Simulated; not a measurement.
# InSe: rattled cells

The task, for InSe: see what random moves of the atoms cost.

A COD entry behind a cell of this session may itself be a prediction, so a difference from it is no test against experiment.

Program: an electronic-structure code. Level of theory: DFT PBEsol, scalar-relativistic, plane waves, PAW. These are calculated values, not measurements.

2 further runs of the same task are left out: 1 that didn't finish, 1 set aside as unsound or not needed.

**1. The starting structure**

It takes space group R3m (No. 160, trigonal). Conventional cell: a = 4.000 Å, b = 4.000 Å, c = 24.950 Å, α = 90.00°, β = 90.00°, γ = 120.00°. Around In (site symmetry 3m) lie 3 Se at 2.64 Å and 1 In at 2.80 Å. Se (site symmetry 3m) has 3 In at 2.64 Å as nearest neighbours.

Structure file:

```cif
data_structure
_symmetry_space_group_name_H-M 'P 1'
_symmetry_Int_Tables_number 1
_cell_length_a 8.6314
_cell_length_b 8.6314
_cell_length_c 8.6314
_cell_angle_alpha 26.796
_cell_angle_beta 26.796
_cell_angle_gamma 26.796
_cell_volume 115.24
loop_
_atom_site_label
_atom_site_type_symbol
_atom_site_fract_x
_atom_site_fract_y
_atom_site_fract_z
_atom_site_occupancy
In1 In 0.00000 0.00000 0.00000 1
In2 In 0.11220 0.11220 0.11220 1
Se1 Se 0.61550 0.61550 0.61550 1
Se2 Se 0.83000 0.83000 0.83000 1
```

The cell is taken as given, not relaxed at this level.

**2. Zero of energy**

The reference gives a free energy of -21901.1564 eV, pressure 0.24 GPa, largest force 0.156 eV/Å and gap on the mesh 0.30 eV. It was computed beforehand with the settings of the runs below.

**3. The scan: rattled cells**

All atoms are moved at random with no net shift, in some cells together with a random strain.

**4. At rms move = 0.101 Å**

input.yaml

```yaml
crystal:
  lattice:
    - [2.0590027493, 1.2671541413, 8.4095357523]
    - [-1.9659402532, 1.255399931, 8.3887879808]
    - [0.0363518033, -2.3028199655, 8.3686536166]
  atoms:
    - { symbol: In, position: [-0.0120205018, 0.0028329856, 0.0058677007] }
    - { symbol: In, position: [0.1060129628, 0.1242620305, 0.0960398963] }
    - { symbol: Se, position: [0.611639384, 0.6110299471, 0.6196134625] }
    - { symbol: Se, position: [0.852068155, 0.8195750369, 0.8361789405] }
basis:
  ecutwfc: 420
kpoints:
  mp_grid: { grid: [12, 12, 12] }
hamiltonian:
  xc: pbesol
scf:
  occupations: { method: gaussian, width: 0.03 }
output:
  forces: true
  stress: true
  eigenvalues: true
```

Command:

```sh
$ dft run input.yaml --threads 2 --pin off --max-ram 5120MiB --backend cpu --events-out ev --progress --plain --runs-dir out
```

Log (excerpt; [...] marks lines left out):

```text
Warning: RAYON_NUM_THREADS=2 ignored (pool sized by the plan → 2); use --threads N
[...]
Pseudopotentials: kind: paw
Pseudopotential: In, paw, valence charge 13, recommended cutoff 420 eV (normal), In.paw
Pseudopotential: Se, paw, valence charge 16, recommended cutoff 420 eV (normal), Se.paw
Functional definition: PBEsol
[...]
Crystal: 4 atoms, lattice volume = 120.329 Å³
Basis set: ecut = 420 eV, 2347 PW (Γ), FFT grids on a1−a2, a2−a3, a3, exchange–correlation on 54×60×120 points (8 copies of the dense FFT grid, shifted against one another)
Bands: 35, of which v1, the nominal top of the filled ones, is band 29 counted from 1 (28 counted from 0)
Symmetry: 1 space group operations
Space group: P1 (ITA 1), of the structure as read, at distance tolerance 4.9e-5 Å
k-points: 868 of 1728 (time reversal used)
[...]
SCF iter   1: F=—  HF=-21900.890064 eV  |F-HF|=—  |Δ(HF+E_count)|=         —  Δρ=3.60e-3  dr2=3.05e-2  ethr=1.77e-3  ⟨swp⟩=7.0  Hψ=126373  notcnv=0  defer=1
[...]
SCF iter   7: F=-21900.880618 eV  HF=-21900.880618 eV  |F-HF|=1.10e-7  |Δ(HF+E_count)|=   5.75e-7  Δρ=6.71e-6  dr2=8.15e-8  ethr=1.72e-10  ⟨swp⟩=3.6  Hψ=120009  notcnv=0
[...]
SCF converged after 7 iterations
Free energy (F): -21900.880618 eV
[...]
E sigma→0 (E₀):  -21900.880618 eV
Fermi energy:    6.781112 eV
[...]
--- Forces (eV/Å), atoms counted from 1 ---
  atom   1  In     0.12974129    -0.13193167    -0.38659429
  atom   2  In     0.27226507    -0.13566938     1.52062498
  atom   3  Se    -0.09528842     0.17571522     0.36952027
  atom   4  Se    -0.30670937     0.09187769    -1.50353376
[...]
--- Stress (GPa, compression-positive) ---
       -2.435223      -0.402564      -0.540363
       -0.402564      -3.873960      -0.330173
       -0.540363      -0.330173      -3.282723
  P = ⅓ Tr σ = -3.1973 GPa (-31.973 kbar)
--- Band table (eV; the first three rows and the last of 868) ---
[...]
```

Run time: 39 s. Hardware: 2 threads of AMD EPYC 9R45 (Zen 5), shared host; peak memory 2.5 GiB.

**5. rms move = 0.109 Å**

input.yaml

```yaml
crystal:
  lattice:
    - [1.9999996503, 1.1547003365, 8.31667]
    - [-1.9999996503, 1.1547003365, 8.31667]
    - [0.0, -2.309400673, 8.31667]
  atoms:
    - { symbol: In, position: [0.0154681456, 0.0115732507, -0.017336422] }
    - { symbol: In, position: [0.1337829898, 0.0973940037, 0.096892483] }
    - { symbol: Se, position: [0.6107957133, 0.6108082531, 0.6331722861] }
    - { symbol: Se, position: [0.7976531513, 0.8379244926, 0.8449716529] }
basis:
  ecutwfc: 420
kpoints:
  mp_grid: { grid: [12, 12, 12] }
hamiltonian:
  xc: pbesol
scf:
  occupations: { method: gaussian, width: 0.03 }
output:
  forces: true
  stress: true
  eigenvalues: true
  write_density: true
  write_potential: true
  elf: true
  volumetric_format: npy
```

Command:

```sh
$ dft run input.yaml --threads 2 --pin off --max-ram 5120MiB --backend cpu --events-out ev --progress --plain --runs-dir out
```

Log:

```text
Warning: RAYON_NUM_THREADS=2 ignored (pool sized by the plan → 2); use --threads N
basis.fft_grid_basis auto: the FFT boxes are laid along the combinations [[1, -1, 0], [0, 1, 0], [0, -1, 1]] of the cell's own vectors, 4.000, 8.631 and 4.000 Å long. The dense box has 27×60×27 points. Along the cell's own vectors, as sized, it would have 60×60×60, 4.94 times as many. basis.fft_grid_basis: typed keeps the cell's own vectors: state it where this run's energies or levels are differenced outside the engine with another run's, or held beside a run that keeps those vectors. Those combinations have planes normal to reciprocal vector 3, as the cell's own vectors have. Each planar average written beside output.write_density, output.write_potential has a row for each plane of the box: 27. The volumetric files lie along those combinations, not along the cell's own vectors: a cube or XSF file states them, and fields.json those of NumPy files.
Engine: dft, x86_64-unknown-linux-gnu
Pseudopotentials: kind: paw
Pseudopotential: In, paw, valence charge 13, recommended cutoff 420 eV (normal), In.paw
Pseudopotential: Se, paw, valence charge 16, recommended cutoff 420 eV (normal), Se.paw
Functional definition: PBEsol
  exchange = pbesol_x
  correlation = pbesol_c
Crystal: 4 atoms, lattice volume = 115.239 Å³
Basis set: ecut = 420 eV, 2283 PW (Γ), FFT grids on a1−a2, a2, −a2+a3, exchange–correlation on 54×120×54 points (8 copies of the dense FFT grid, shifted against one another)
Bands: 35, of which v1, the nominal top of the filled ones, is band 29 counted from 1 (28 counted from 0)
Symmetry: 1 space group operations
Space group: P1 (ITA 1), of the structure as read, at distance tolerance 4.9e-5 Å
k-points: 868 of 1728 (time reversal used)
Non-local potential: In, projectors of the file, l = 0: 2, l = 1: 2, l = 2: 2, l = 3: 2
Non-local potential: Se, projectors of the file, l = 0: 2, l = 1: 2, l = 2: 3, l = 3: 1
PAW form: soft (Blöchl's): semilocal exchange-correlation on the pseudo side does not see the compensation charge
PAW frozen core: In, regenerated for the run's functional, and the local potential with it (the file was generated under x = pbe(κ = 0.804, μ = 0.2195149727645171), c = pbe(β = 0.06672455060314922))
PAW frozen core: Se, regenerated for the run's functional, and the local potential with it (the file was generated under x = pbe(κ = 0.804, μ = 0.2195149727645171), c = pbe(β = 0.06672455060314922))
PAW one-centre angular grid: In, 590 points (default); XC on 64 Gauss nodes
PAW one-centre angular grid: Se, 590 points (default); XC on 64 Gauss nodes
Initial density: superposition of atomic densities (neutral atoms: chi_scale 0, normalization atom), corrected by the library's trained network
Initial wavefunctions: pseudopotential atomic-orbital guess
Functional: x = pbesol(κ = 0.804, μ = 0.12345679012345678), c = pbesol(β = 0.046)
SCF iter   1: F=—  HF=-21900.979738 eV  |F-HF|=—  |Δ(HF+E_count)|=         —  Δρ=4.41e-3  dr2=4.43e-2  ethr=1.77e-3  ⟨swp⟩=6.8  Hψ=134020  notcnv=0
preconditioner: auto → Resta (q_TF=auto, 2.433 Å⁻¹)  ε∞=3.3  [insulator: Δε(μ)=0.454 eV  Ē_g=13.972 eV  σ=0.030 eV  W_gap=1.00  n_scr=30 (ndim 8)  ℏωp=21.3 eV  f_vac=0.085  D(μ)=0.00/eV (n_scr^D=0)  ε∞_Penn≈3.3]
SCF iter   2: F=—  HF=-21900.969314 eV  |F-HF|=—  |Δ(HF+E_count)|=   1.04e-2  Δρ=1.49e-3  dr2=2.77e-3  ethr=7.64e-5  ⟨swp⟩=2.9  Hψ=45185  notcnv=0  defer=982
SCF iter   3: F=—  HF=-21900.968956 eV  |F-HF|=—  |Δ(HF+E_count)|=   3.58e-4  Δρ=6.45e-4  dr2=5.72e-4  ethr=4.77e-6  ⟨swp⟩=2.3  Hψ=48059  notcnv=0  defer=982
SCF iter   4: F=—  HF=-21900.969024 eV  |F-HF|=—  |Δ(HF+E_count)|=   6.73e-5  Δρ=1.91e-4  dr2=4.98e-5  ethr=9.87e-7  ⟨swp⟩=2.0  Hψ=35477  notcnv=0  defer=982
SCF iter   5: F=—  HF=-21900.969055 eV  |F-HF|=—  |Δ(HF+E_count)|=   3.12e-5  Δρ=4.54e-5  dr2=3.02e-6  ethr=8.59e-8  ⟨swp⟩=2.0  Hψ=51966  notcnv=0  defer=982
SCF iter   6: F=—  HF=-21900.969057 eV  |F-HF|=—  |Δ(HF+E_count)|=   2.36e-6  Δρ=1.84e-5  dr2=4.82e-7  ethr=5.21e-9  ⟨swp⟩=2.0  Hψ=51966  notcnv=0  defer=982
SCF iter   7: F=-21900.969058 eV  HF=-21900.969058 eV  |F-HF|=5.45e-8  |Δ(HF+E_count)|=   4.46e-7  Δρ=5.53e-6  dr2=4.02e-8  ethr=1.72e-10  ⟨swp⟩=13.8  Hψ=264517  notcnv=0
SCF 1 converged in 7 iterations: F = -21900.969058 eV  dr2 = 4.02e-8
  Residual-converged pass: ⟨swp⟩=1.0  Hψ=33873  notcnv=0  max |occ|·‖R‖ = 7.1e-9 eV (tolerance 1.0e-8 eV)  dr2=4.02e-8  dr2_onsite=1.72e-8  max |Δocc| = 1.8e-37
SCF converged after 7 iterations
Free energy (F): -21900.969058 eV
Harris-Foulkes:  -21900.969058 eV  (|F-HF|=5.45e-8)
Internal energy: -21900.969058 eV  (E = F + TS)
E sigma→0 (E₀):  -21900.969058 eV
Fermi energy:    7.544244 eV
--- Per-component energies (eV) ---
  E_band       = -913.239668
  E_kinetic    = 724.628007
  E_local      = -7882.544861  (includes V_loc(G=0)·N_el)
  E_nonlocal   = -448.588059
  E_hartree    = 3629.656444
  E_xc         = -633.750241
  E_vxc        = -396.086822  (∫ρ·V_xc dr)
  E_paw        = -11903.762459  (= ΣΔE_a)
  E_vpaw       = -169.963579  (= ΣTr[D̂ρ^β])
  E_aug_tail   = -0.001133  (compensation charges beyond the density's cutoff)
  E_ewald      = -5389.095462
  E_core_change = 2.488706  (= ΣΔE_core)
  E_smearing   = -0.000000  (= −TS)
  E_closure    = -0.000000  (closes the sum)
  Σ components = -21900.969058   (vs F -21900.969058, Δ=0.00e0)
--- Forces (eV/Å), atoms counted from 1 ---
  atom   1  In    -0.10486879    -0.53204822    -0.74493587
  atom   2  In    -1.00793878    -0.66478714     0.43940517
  atom   3  Se     0.05763547     0.52459452    -0.07227811
  atom   4  Se     1.05517737     0.67224669     0.37786161
  max |Σ_I F_I| component: 5.28e-5 eV/Å
--- Stress (GPa, compression-positive) ---
        2.253221       1.199175       1.829395
        1.199175      -0.658728       0.229709
        1.829394       0.229709       3.838650
  P = ⅓ Tr σ = 1.8110 GPa (18.110 kbar)
--- Band table (eV; the first three rows and the last of 868) ---
  k-point 0: bands = ["-40.2182", "-40.2113", "-40.1930", "-40.1787", "-40.1780", "-40.1688", "-40.1652", "-40.1577", "-40.1421", "-40.1375", "-7.6639", "-7.4627", "-7.3656", "-7.2708", "-7.2585", "-7.2279", "-7.2061", "-7.0218", "-6.9986", "-6.9429", "-6.2308", "-5.8083", "0.7121", "3.9716", "5.7100", "5.8590", "5.9414", "6.2075", "6.3137", "8.9727", "9.3884", "11.2385", "11.7781", "12.6560", "12.9353"]
  k-point 1: bands = ["-40.2182", "-40.2112", "-40.1930", "-40.1787", "-40.1780", "-40.1688", "-40.1652", "-40.1577", "-40.1421", "-40.1375", "-7.6623", "-7.4765", "-7.3788", "-7.2786", "-7.2575", "-7.2402", "-7.2040", "-7.0277", "-7.0073", "-6.9199", "-6.1565", "-5.7470", "0.7663", "3.8627", "5.4136", "5.7716", "5.8664", "6.0203", "6.2227", "9.1887", "9.7794", "10.8595", "11.7905", "12.4033", "13.0009"]
  k-point 2: bands = ["-40.2182", "-40.2112", "-40.1930", "-40.1787", "-40.1779", "-40.1688", "-40.1651", "-40.1577", "-40.1421", "-40.1375", "-7.6588", "-7.5186", "-7.4045", "-7.3157", "-7.2674", "-7.2384", "-7.1917", "-7.0417", "-7.0117", "-6.8830", "-5.9559", "-5.5790", "0.9103", "3.5181", "4.6614", "5.4715", "5.6505", "5.7601", "6.2572", "9.4769", "9.8358", "10.7990", "11.7168", "12.0390", "13.3132"]
  k-point 867: bands = ["-40.2182", "-40.2112", "-40.1930", "-40.1787", "-40.1780", "-40.1688", "-40.1652", "-40.1577", "-40.1421", "-40.1375", "-7.6642", "-7.4617", "-7.3654", "-7.2723", "-7.2584", "-7.2292", "-7.2059", "-7.0233", "-6.9990", "-6.9471", "-6.0517", "-6.0002", "1.0312", "3.0593", "5.7425", "5.9983", "6.1732", "6.3751", "7.3084", "7.7801", "9.4069", "11.1664", "11.7106", "12.7806", "13.2839"]
```

It took 55 s on 2 threads of AMD EPYC 9R45 (Zen 5), shared host; peak memory 2.4 GiB.

Density in a lattice plane of the grid's cell (edges 4.00 and 4.00 Å, at 0.010 of the third edge), which holds In.

Values in e/Å³, 12 rows by 12 columns:
```
 8.62  8.80  4.31  1.00  0.32  0.19  0.15  0.15  0.18  0.27  0.91  3.73
 2.97  4.41  3.14  1.07  0.39  0.23  0.20  0.20  0.20  0.22  0.35  1.04
 0.56  1.04  1.09  0.63  0.33  0.23  0.22  0.23  0.23  0.22  0.22  0.30
 0.20  0.28  0.33  0.28  0.20  0.18  0.19  0.22  0.24  0.22  0.20  0.18
 0.12  0.11  0.11  0.11  0.11  0.12  0.14  0.18  0.21  0.22  0.18  0.14
 0.09  0.07  0.06  0.05  0.06  0.07  0.09  0.13  0.17  0.19  0.18  0.14
 0.10  0.07  0.04  0.03  0.03  0.04  0.06  0.10  0.15  0.18  0.19  0.15
 0.16  0.09  0.05  0.03  0.03  0.03  0.05  0.09  0.15  0.22  0.26  0.24
 0.40  0.20  0.10  0.05  0.03  0.03  0.04  0.08  0.18  0.36  0.59  0.62
 2.11  0.85  0.27  0.10  0.06  0.04  0.05  0.09  0.21  0.59  1.73  2.71
 7.17  3.56  0.97  0.24  0.11  0.07  0.07  0.10  0.20  0.63  2.78  6.35
12.30  8.40  2.83  0.54  0.20  0.12  0.10  0.12  0.18  0.43  2.22  7.36
```
Columns run along the first of these edges and rows up along the second, over one cell in 12 and 12 even steps from the bottom left corner. Atoms in the plane (fractional): In at (0.02, 0.98).

ELF in the same plane.

Ten even steps from ' ' (0.00) to '@' (0.58):
```
        ..--==--====++**********++==--====::..  
        ..--==----==**####%%%%####++==--==--::..
....  ..::--====--==**##%%%%@@%%%%##**==--====--
==--------======--==**%%@@@@@@@@@@@@%%**==----==
==============----==**%%@@@@@@@@@@@@@@%%**++----
----==========----==**##%%@@@@@@@@@@@@@@%%**++--
==----------------==++##%%@@@@@@@@@@@@@@%%##**++
==----------------====**##%%@@@@@@@@@@@@@@%%##++
==----::::::::::::----==**##%%@@@@@@@@@@@@%%##**
==--::::..........::::--==++####%%@@@@@@%%%%##**
==--::................::--==++**############**++
==--::....          ....::----==++++++**++++++++
==--::::....          ....::----================
------::::..            ..::::------------------
----------::....      ....::::--------==========
======------::............::::------============
--========----::::......::::------======--::::::
  ..--======--------::::::::------======--..    
    ..::====------==----------------====::..    
      ..::====--====++++++++++====--====--..    
```
Columns run along the first of these edges and rows up along the second, over one cell in 24 and 20 even steps from the bottom left corner. Atoms in the plane (fractional): In at (0.02, 0.98).

Both are smooth fields of the valence electrons: close to the nuclei they are not physical.

Outside the cores ELF peaks at 0.88 beside Se, off the lines to its neighbours, 0.9 Å from Se; 0.81 on the Se–In line, 0.9 Å from Se; 0.80 in the shell around Se, 0.8 Å from Se.

**6. Changed: xc r2scan, ecutwfc left out**

input.yaml, as its differences from that of step 5:

```diff
@@ -10,4 +10,2 @@
     - { symbol: Se, position: [0.7976531513, 0.8379244926, 0.8449716529] }
-basis:
-  ecutwfc: 420
 kpoints:
@@ -15,3 +13,3 @@
 hamiltonian:
-  xc: pbesol
+  xc: r2scan
 scf:
@@ -20,7 +18,3 @@
   forces: true
+  eigenvalues: true
   stress: true
-  eigenvalues: true
-  write_density: true
-  write_potential: true
-  elf: true
-  volumetric_format: npy
```

Command:

```sh
$ dft run input.yaml --threads 2 --pin off --max-ram 5120MiB --backend cpu --events-out ev --progress --plain --runs-dir out
```

Log (excerpt; [...] marks lines left out):

```text
Warning: RAYON_NUM_THREADS=2 ignored (pool sized by the plan → 2); use --threads N
[...]
Pseudopotentials: kind: paw
Pseudopotential: In, paw, valence charge 13, recommended cutoff 500 eV (meta_gga), In.paw
Pseudopotential: Se, paw, valence charge 16, recommended cutoff 500 eV (meta_gga), Se.paw
Functional definition: r2SCAN
[...]
Crystal: 4 atoms, lattice volume = 115.239 Å³
Basis set: ecut = 500 eV, 2947 PW (Γ), FFT grids on a1−a3, a2−a3, a3, exchange–correlation on 120×120×256 points (64 copies of the dense FFT grid, shifted against one another)
Bands: 35, of which v1, the nominal top of the filled ones, is band 29 counted from 1 (28 counted from 0)
Symmetry: 1 space group operations
Space group: P1 (ITA 1), of the structure as read, at distance tolerance 4.9e-5 Å
k-points: 868 of 1728 (time reversal used)
[...]
SCF iter   1: F=—  HF=-22182.367819 eV  |F-HF|=—  |Δ(HF+E_count)|=         —  Δρ=5.79e-3  dr2=3.30e-2  dr2_τ=1.77e-2  ethr=1.77e-3  ⟨swp⟩=6.9  Hψ=134596  notcnv=0  defer=2
[...]
SCF iter   7: F=-22182.383261 eV  HF=-22182.383261 eV  |F-HF|=1.86e-8  |Δ(HF+E_count)|=   2.31e-7  Δρ=4.41e-6  dr2=2.92e-8  dr2_τ=2.40e-9  ethr=1.72e-10  ⟨swp⟩=6.6  Hψ=120491  notcnv=0
[...]
SCF converged after 7 iterations
Free energy (F): -22182.383261 eV
[...]
E sigma→0 (E₀):  -22182.383261 eV
Fermi energy:    7.718778 eV
[...]
--- Forces (eV/Å), atoms counted from 1 ---
  atom   1  In    -0.10985297    -0.55133563    -0.87967176
  atom   2  In    -1.04328266    -0.68880632     0.56477738
  atom   3  Se     0.05597977     0.54240893    -0.02499699
  atom   4  Se     1.09715900     0.69773436     0.33987312
[...]
--- Stress (GPa, compression-positive) ---
        3.335035       1.229487       1.881710
        1.229487       0.329204       0.237235
        1.881710       0.237235       4.946641
  P = ⅓ Tr σ = 2.8703 GPa (28.703 kbar)
--- Band table (eV; the first three rows and the last of 868) ---
[...]
```

Run time: 82 s. Hardware: 2 threads of AMD EPYC 9R45 (Zen 5), shared host; peak memory 3 GiB.

```
    run     ending   energy change  pressure (GPa)  gap (eV)  force (eV/Å)  cycles  time
 step 5  converged               -             1.8      0.47          1.31       7  55 s
variant  converged  not comparable             2.9      1.01          1.37       7  82 s
```

After a change of functional the difference of the totals has no physical meaning; the pressure goes from 1.8 to 2.9 GPa, the gap on the mesh goes from 0.47 to 1.01 eV and the largest force goes from 1.31 to 1.37 eV/Å. The cutoff changed too.

**7. Point rms move = 0.102 Å**

input.yaml

```yaml
crystal:
  lattice:
    - [1.9999996503, 1.1547003365, 8.31667]
    - [-1.9999996503, 1.1547003365, 8.31667]
    - [0.0, -2.309400673, 8.31667]
  atoms:
    - { symbol: In, position: [-0.0234886061, 0.0042953443, 0.0197859393] }
    - { symbol: In, position: [0.1262682228, 0.1249229476, 0.0872510346] }
    - { symbol: Se, position: [0.5919902432, 0.6097997092, 0.6376300159] }
    - { symbol: Se, position: [0.8629301402, 0.8186819989, 0.8130330103] }
basis:
  ecutwfc: 420
kpoints:
  mp_grid: { grid: [12, 12, 12] }
hamiltonian:
  xc: pbesol
scf:
  occupations: { method: gaussian, width: 0.03 }
output:
  forces: true
  stress: true
  eigenvalues: true
```

Command:

```sh
$ dft run input.yaml --threads 2 --pin off --max-ram 5120MiB --backend cpu --events-out ev --progress --plain --runs-dir out
```

Log (excerpt; [...] marks lines left out):

```text
[...]
SCF converged after 7 iterations
Free energy (F): -21901.107726 eV
[...]
E sigma→0 (E₀):  -21901.107726 eV
Fermi energy:    7.483245 eV
[...]
--- Forces (eV/Å), atoms counted from 1 ---
  atom   1  In     0.11953873    -0.04335309    -0.15786734
  atom   2  In     0.42835827    -0.18809354    -0.12540937
  atom   3  Se    -0.05470899     0.12880343     0.40464326
  atom   4  Se    -0.49318914     0.10264353    -0.12129681
[...]
--- Stress (GPa, compression-positive) ---
        0.036688      -0.601214      -0.792503
       -0.601214      -0.584232      -0.212241
       -0.792503      -0.212241      -1.163445
  P = ⅓ Tr σ = -0.5703 GPa (-5.703 kbar)
--- Band table (eV; the first three rows and the last of 868) ---
[...]
```

Wall time 37 s (2 threads of AMD EPYC 9R45 (Zen 5), shared host); peak memory 2.4 GiB.

(Part 1 of 2 ends here.)
